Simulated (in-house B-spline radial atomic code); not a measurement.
# Am²⁵⁺: binding energies from hole states

How much more does a second hole in Am²⁵⁺ cost because of the first?

Program: in-house B-spline radial atomic code version 1. Level of theory: Dirac-Hartree-Fock, average of configuration, Fermi nucleus, basis-set limit. These are calculated values, not measurements, unless marked.

## 1. The atom as given

| Property | Result |
| --- | --- |
| element | americium (Z = 95) |
| charge | +25 |
| electrons | 70 |
| configuration | [Xe] 4f14 5d2 |
| Hamiltonian | Dirac-Coulomb |
| nucleus | Fermi, rms radius 5.905 fm |

Outer shells as boxes (Hund's rule):

[Xe] 4f14 5d2
```
[Xe] core
4f [↑↓][↑↓][↑↓][↑↓][↑↓][↑↓][↑↓]
5d [↑ ][↑ ][  ][  ][  ]
```

The boxes draw the filling by Hund's rule, which heavy ions in jj coupling don't follow; these runs average over all states of the configuration.

Settings of the run:

```ini
Z = 95
electrons = 70.0
configuration = [Xe] 4f14 5d2
hamiltonian = dirac
method = hf
spin_polarised = False
nucleus = fermi
rms_radius = 5.9048
mass_number = 243
atomic_mass = 243.061379889
speed_of_light = 137.035999084
```

This reference run was done before. Its total energy is -30243.668421 hartree, and its levels are (the highest eight at most):

```tsv
orbital	occupation	energy (eV)	<r> (bohr)
4d5/2	6	-1468.41	0.3409
4f5/2	6	-1095.88	0.3246
4f7/2	8	-1081.78	0.3295
5s1/2	2	-954.73	0.6016
5p1/2	2	-874.47	0.6156
5p3/2	4	-792.81	0.6733
5d3/2	0.8	-679.64	0.7084
5d5/2	1.2	-665.74	0.7250
```

Single holes known from earlier runs (ΔSCF): 1s 126455.2 eV, 2s 24588.5 eV, 3d3/2 4757.66 eV, 4s 2263.76 eV, 5p1/2 873.50 eV, 5d 670.71 eV.

## 2. The 4s and 5p1/2 holes

In configurations, a minus sign after the shell means j = l − 1/2 and a plus sign j = l + 1/2; the count of electrons follows.

Changes to the settings of step 1:

```diff
@@ -1,4 +1,4 @@
 Z = 95
-electrons = 70.0
-configuration = [Xe] 4f14 5d2
+electrons = 68.0
+configuration = 1s2 2s2 2p6 3s2 3p6 3d10 4s1 4p6 4d10 4f14 5s2 5p-1 5p+4 5d2
 hamiltonian = dirac
```

The program writes no log. Results of the run, from its result record (rounded, main fields):

```text
{
  "status": "converged",
  "iterations": 9,
  "energy [hartree]": {"total": -30126.7812146, "kinetic": 37514.7038775, "nuclear": -76442.189128, "coulomb": 9259.37134793, "exact_exchange": -458.667312125},
  "breit [hartree]": {"gaunt": 46.94022, "retardation": -4.922649, "frequency_dependence": -1.18292},
  "qed [hartree]": {"self_energy": 38.84557, "uehling": -10.17358, "wichmann_kroll": 0.5617655},
  "total_with_corrections [hartree]": -30056.6745786,
  "orbitals [hartree, bohr; first row names the columns]": [
    ["name", "occ", "eps", "<r>"],
    ["1s1/2", 2.0, -4655.8205, 0.013015],
    ["2s1/2", 2.0, -910.24037, 0.053764],
    ["2p1/2", 2.0, -878.90941, 0.043382],
    ["2p3/2", 4.0, -713.48373, 0.053982],
    ["3s1/2", 2.0, -255.64229, 0.14002],
    ["3p1/2", 2.0, -241.44201, 0.1313],
    ["3p3/2", 4.0, -202.54869, 0.15012],
    ["3d3/2", 4.0, -180.28748, 0.1294],
    ["3d5/2", 6.0, -172.58853, 0.13493],
    ["4s1/2", 1.0, -87.500256, 0.30231],
    ["4p1/2", 2.0, -80.566948, 0.29942],
    ["4p3/2", 4.0, -69.991655, 0.33357],
    ["4d3/2", 4.0, -59.694577, 0.32792],
    ["4d5/2", 6.0, -57.738557, 0.3382],
    ["4f5/2", 6.0, -44.161802, 0.32016],
    ["4f7/2", 8.0, -43.637952, 0.32504],
    ["5s1/2", 2.0, -37.925366, 0.59173],
    ["5p1/2", 1.0, -35.141161, 0.60395],
    ["5p3/2", 4.0, -31.902371, 0.65975],
    ["5d3/2", 0.8, -27.601966, 0.69068],
    ["5d5/2", 1.2, -27.157949, 0.70498]
  ],
  "sum_r [bohr^k]": {"-1": 804.8476, "1": 18.82911, "2": 8.432861},
  "energy_minus_base [hartree]": 116.887206,
  "energy_minus_base_with_corrections [hartree]": 116.582504
}
```

It took 0.87 s on 1 thread, shared host.

energy_minus_base is the energy less that of the reference run.

Radial density 4πr²n(r) and radial functions P(r) = rR(r):

```tsv
r (bohr)	4πr²n	4s1/2	5p3/2	5d5/2
0.00127	36.49	0.3716	0.0060	0.0000
0.00189	57.76	0.4583	0.0122	0.0001
0.00281	86.09	0.5409	0.0245	0.0004
0.00419	118.1	0.5945	0.0485	0.0013
0.00624	143.3	0.5734	0.0924	0.0038
0.00929	148.8	0.4146	0.1671	0.0109
0.0138	135.5	0.0659	0.2779	0.0302
0.0206	134.8	-0.4474	0.4070	0.0788
0.0307	169.5	-0.8651	0.4680	0.1851
0.0458	180.6	-0.6907	0.3003	0.3718
0.0682	149.2	0.3348	-0.1837	0.5780
0.102	175.4	1.2893	-0.6335	0.5505
0.151	146.5	0.4509	-0.2683	-0.0063
0.226	116.0	-1.6518	0.7567	-0.7803
0.336	109.7	-1.9967	0.5523	-0.5359
0.501	42.04	-0.7488	-1.0544	0.8544
0.746	17.83	-0.0896	-1.3930	1.4064
1.11	1.601	-0.0038	-0.4298	0.5773
1.66	0.008317	-0.0001	-0.0262	0.0534
2.47	9.146e-07	0.0000	-0.0002	0.0007
```

Clear maxima of the radial density (full grid of the record): 0.0076, 0.037, 0.12, 0.28 bohr.

## 3. The 5d and 5d holes

Changes to the settings of step 2:

```diff
@@ -2,3 +2,3 @@
 electrons = 68.0
-configuration = 1s2 2s2 2p6 3s2 3p6 3d10 4s1 4p6 4d10 4f14 5s2 5p-1 5p+4 5d2
+configuration = 1s2 2s2 2p6 3s2 3p6 3d10 4s2 4p6 4d10 4f14 5s2 5p6
 hamiltonian = dirac
```

Result record:

```text
{
  "status": "converged",
  "iterations": 9,
  "energy [hartree]": {"total": -30193.1941202, "kinetic": 37627.7429815, "nuclear": -76697.3344128, "coulomb": 9343.39147181, "exact_exchange": -466.994160701},
  "breit [hartree]": {"gaunt": 47.11311, "retardation": -4.939613, "frequency_dependence": -1.177802},
  "qed [hartree]": {"self_energy": 39.00804, "uehling": -10.2178, "wichmann_kroll": 0.5640862},
  "total_with_corrections [hartree]": -30122.80575,
  "orbitals [hartree, bohr; first row names the columns]": [
    ["name", "occ", "eps", "<r>"],
    ["1s1/2", 2.0, -4653.7729, 0.013016],
    ["2s1/2", 2.0, -908.65446, 0.053765],
    ["2p1/2", 2.0, -877.22031, 0.043388],
    ["2p3/2", 4.0, -711.8391, 0.05399],
    ["3s1/2", 2.0, -254.33152, 0.13995],
    ["3p1/2", 2.0, -240.05082, 0.13132],
    ["3p3/2", 4.0, -201.16277, 0.15021],
    ["3d3/2", 4.0, -178.85035, 0.12948],
    ["3d5/2", 6.0, -171.15491, 0.13502],
    ["4s1/2", 2.0, -86.327706, 0.30217],
    ["4p1/2", 2.0, -79.755361, 0.29994],
    ["4p3/2", 4.0, -69.20975, 0.33465],
    ["4d3/2", 4.0, -58.735819, 0.32984],
    ["4d5/2", 6.0, -56.787624, 0.34012],
    ["4f5/2", 6.0, -43.124162, 0.32321],
    ["4f7/2", 8.0, -42.601951, 0.3281],
    ["5s1/2", 2.0, -37.569093, 0.59615],
    ["5p1/2", 2.0, -34.563847, 0.60916],
    ["5p3/2", 4.0, -31.474431, 0.66513]
  ],
  "sum_r [bohr^k]": {"-1": 807.5342, "1": 18.44586, "2": 7.955624},
  "energy_minus_base [hartree]": 50.4743006,
  "energy_minus_base_with_corrections [hartree]": 50.451333
}
```

Run time: 0.69 s. Hardware: 1 thread, shared host.

## 4. The 2s and 5d holes

Changes to the settings of step 3:

```diff
@@ -2,3 +2,3 @@
 electrons = 68.0
-configuration = 1s2 2s2 2p6 3s2 3p6 3d10 4s2 4p6 4d10 4f14 5s2 5p6
+configuration = 1s2 2s1 2p6 3s2 3p6 3d10 4s2 4p6 4d10 4f14 5s2 5p6 5d1
 hamiltonian = dirac
```

Result record:

```text
{
  "status": "converged",
  "iterations": 9,
  "energy [hartree]": {"total": -29313.8297047, "kinetic": 36240.2839558, "nuclear": -74196.8485818, "coulomb": 9081.22811704, "exact_exchange": -438.493195689},
  "breit [hartree]": {"gaunt": 44.41499, "retardation": -4.685148, "frequency_dependence": -1.220728},
  "qed [hartree]": {"self_energy": 36.61353, "uehling": -9.577047, "wichmann_kroll": 0.5305525},
  "total_with_corrections [hartree]": -29247.7168696,
  "orbitals [hartree, bohr; first row names the columns]": [
    ["name", "occ", "eps", "<r>"],
    ["1s1/2", 2.0, -4670.8724, 0.013015],
    ["2s1/2", 1.0, -920.27717, 0.053736],
    ["2p1/2", 2.0, -888.7234, 0.043202],
    ["2p3/2", 4.0, -721.72856, 0.053757],
    ["3s1/2", 2.0, -258.43291, 0.13901],
    ["3p1/2", 2.0, -244.88738, 0.13024],
    ["3p3/2", 4.0, -205.23929, 0.14895],
    ["3d3/2", 4.0, -183.58936, 0.12798],
    ["3d5/2", 6.0, -175.60093, 0.13351],
    ["4s1/2", 2.0, -87.877445, 0.29954],
    ["4p1/2", 2.0, -81.450212, 0.29664],
    ["4p3/2", 4.0, -70.631359, 0.33093],
    ["4d3/2", 4.0, -60.215755, 0.3249],
    ["4d5/2", 6.0, -58.181326, 0.33511],
    ["4f5/2", 6.0, -44.329287, 0.31707],
    ["4f7/2", 8.0, -43.770762, 0.32197],
    ["5s1/2", 2.0, -38.120672, 0.59013],
    ["5p1/2", 2.0, -35.146999, 0.60185],
    ["5p3/2", 4.0, -31.972217, 0.6572],
    ["5d3/2", 0.4, -27.787153, 0.68646],
    ["5d5/2", 0.6, -27.230813, 0.70232]
  ],
  "sum_r [bohr^k]": {"-1": 781.2002, "1": 18.84169, "2": 8.282998},
  "energy_minus_base [hartree]": 929.838716,
  "energy_minus_base_with_corrections [hartree]": 925.540213
}
```

Wall time 0.82 s (1 thread, shared host).

## 5. The 3d3/2 and 5p1/2 holes

Changes to the settings of step 4:

```diff
@@ -2,3 +2,3 @@
 electrons = 68.0
-configuration = 1s2 2s1 2p6 3s2 3p6 3d10 4s2 4p6 4d10 4f14 5s2 5p6 5d1
+configuration = 1s2 2s2 2p6 3s2 3p6 3d-3 3d+6 4s2 4p6 4d10 4f14 5s2 5p-1 5p+4 5d2
 hamiltonian = dirac
```

Result record:

```text
{
  "status": "converged",
  "iterations": 9,
  "energy [hartree]": {"total": -30035.0330532, "kinetic": 37453.3136902, "nuclear": -76211.888298, "coulomb": 9178.57075103, "exact_exchange": -455.029196537},
  "breit [hartree]": {"gaunt": 46.66223, "retardation": -4.892317, "frequency_dependence": -1.183149},
  "qed [hartree]": {"self_energy": 39.0333, "uehling": -10.2215, "wichmann_kroll": 0.5642616},
  "total_with_corrections [hartree]": -29965.0315896,
  "orbitals [hartree, bohr; first row names the columns]": [
    ["name", "occ", "eps", "<r>"],
    ["1s1/2", 2.0, -4658.9298, 0.013016],
    ["2s1/2", 2.0, -913.4907, 0.05374],
    ["2p1/2", 2.0, -881.98519, 0.043358],
    ["2p3/2", 4.0, -716.73868, 0.053956],
    ["3s1/2", 2.0, -257.49658, 0.13954],
    ["3p1/2", 2.0, -242.99693, 0.13093],
    ["3p3/2", 4.0, -204.24006, 0.14961],
    ["3d3/2", 3.0, -182.34361, 0.12945],
    ["3d5/2", 6.0, -174.64806, 0.13426],
    ["4s1/2", 2.0, -87.84824, 0.30012],
    ["4p1/2", 2.0, -81.24351, 0.298],
    ["4p3/2", 4.0, -70.570631, 0.33174],
    ["4d3/2", 4.0, -60.087313, 0.32548],
    ["4d5/2", 6.0, -58.17741, 0.33596],
    ["4f5/2", 6.0, -44.452985, 0.31763],
    ["4f7/2", 8.0, -44.001469, 0.32182],
    ["5s1/2", 2.0, -38.067851, 0.59064],
    ["5p1/2", 1.0, -35.244736, 0.60226],
    ["5p3/2", 4.0, -32.00497, 0.65786],
    ["5d3/2", 0.8, -27.68163, 0.68862],
    ["5d5/2", 1.2, -27.253269, 0.7025]
  ],
  "sum_r [bohr^k]": {"-1": 802.4243, "1": 18.89951, "2": 8.431585},
  "energy_minus_base [hartree]": 208.635368,
  "energy_minus_base_with_corrections [hartree]": 208.225493
}
```

Wall time 0.87 s (1 thread, shared host).

## 6. The 1s and 1s holes

Changes to the settings of step 5:

```diff
@@ -2,3 +2,3 @@
 electrons = 68.0
-configuration = 1s2 2s2 2p6 3s2 3p6 3d-3 3d+6 4s2 4p6 4d10 4f14 5s2 5p-1 5p+4 5d2
+configuration = 2s2 2p6 3s2 3p6 3d10 4s2 4p6 4d10 4f14 5s2 5p6 5d2
 hamiltonian = dirac
```

Result record:

```text
{
  "status": "converged",
  "iterations": 9,
  "energy [hartree]": {"total": -20882.0584141, "kinetic": 24743.5681379, "nuclear": -53863.9758437, "coulomb": 8625.4979844, "exact_exchange": -387.148692677},
  "breit [hartree]": {"gaunt": 16.23921, "retardation": -1.651935, "frequency_dependence": -0.08124009},
  "qed [hartree]": {"self_energy": 10.141, "uehling": -2.214118, "wichmann_kroll": 0.1220382},
  "total_with_corrections [hartree]": -20859.4716519,
  "orbitals [hartree, bohr; first row names the columns]": [
    ["name", "occ", "eps", "<r>"],
    ["2s1/2", 2.0, -943.21461, 0.052865],
    ["2p1/2", 2.0, -923.21702, 0.042206],
    ["2p3/2", 4.0, -744.81458, 0.052858],
    ["3s1/2", 2.0, -265.52756, 0.13715],
    ["3p1/2", 2.0, -253.48664, 0.12769],
    ["3p3/2", 4.0, -211.36147, 0.14662],
    ["3d3/2", 4.0, -188.86727, 0.12595],
    ["3d5/2", 6.0, -180.37572, 0.13159],
    ["4s1/2", 2.0, -90.16849, 0.29506],
    ["4p1/2", 2.0, -84.080166, 0.29081],
    ["4p3/2", 4.0, -72.55031, 0.32539],
    ["4d3/2", 4.0, -61.812518, 0.31932],
    ["4d5/2", 6.0, -59.635619, 0.32969],
    ["4f5/2", 6.0, -45.386933, 0.31187],
    ["4f7/2", 8.0, -44.794408, 0.31678],
    ["5s1/2", 2.0, -38.881303, 0.58121],
    ["5p1/2", 2.0, -35.989082, 0.59053],
    ["5p3/2", 4.0, -32.609072, 0.64663],
    ["5d3/2", 0.8, -28.244214, 0.67558],
    ["5d5/2", 1.2, -27.648527, 0.69188]
  ],
  "sum_r [bohr^k]": {"-1": 567.0317, "1": 19.24602, "2": 8.544575},
  "energy_minus_base [hartree]": 9361.61001,
  "energy_minus_base_with_corrections [hartree]": 9313.78543
}
```

Run time: 0.81 s. Hardware: 1 thread, shared host.

## 7. What the holes cost

| two holes | ΔSCF (eV) | less the two single holes (eV) |
| --- | --- | --- |
| 4s and 5p1/2 | 3180.66 | 43.40 |
| 5d and 5d | 1373.48 | 32.05 |
| 2s and 5d | 25302.2 | 42.98 |
| 3d3/2 and 5p1/2 | 5677.26 | 46.10 |
| 1s and 1s | 254742.4 | 1832.01 |

**Reading.** Two holes cost more than the sum of each, because the second electron leaves a more charged ion. The excess runs from 32.1 eV (5d and 5d) to 1832.0 eV (1s and 1s); it tends to be largest where both holes are compact. Two partly filled shells share a symmetry and can mix in the average, which may lower the energy, in these hole states: 3d3/2 and 5p1/2; 3d3/2. Values are for the free ion, measured from the vacuum level.
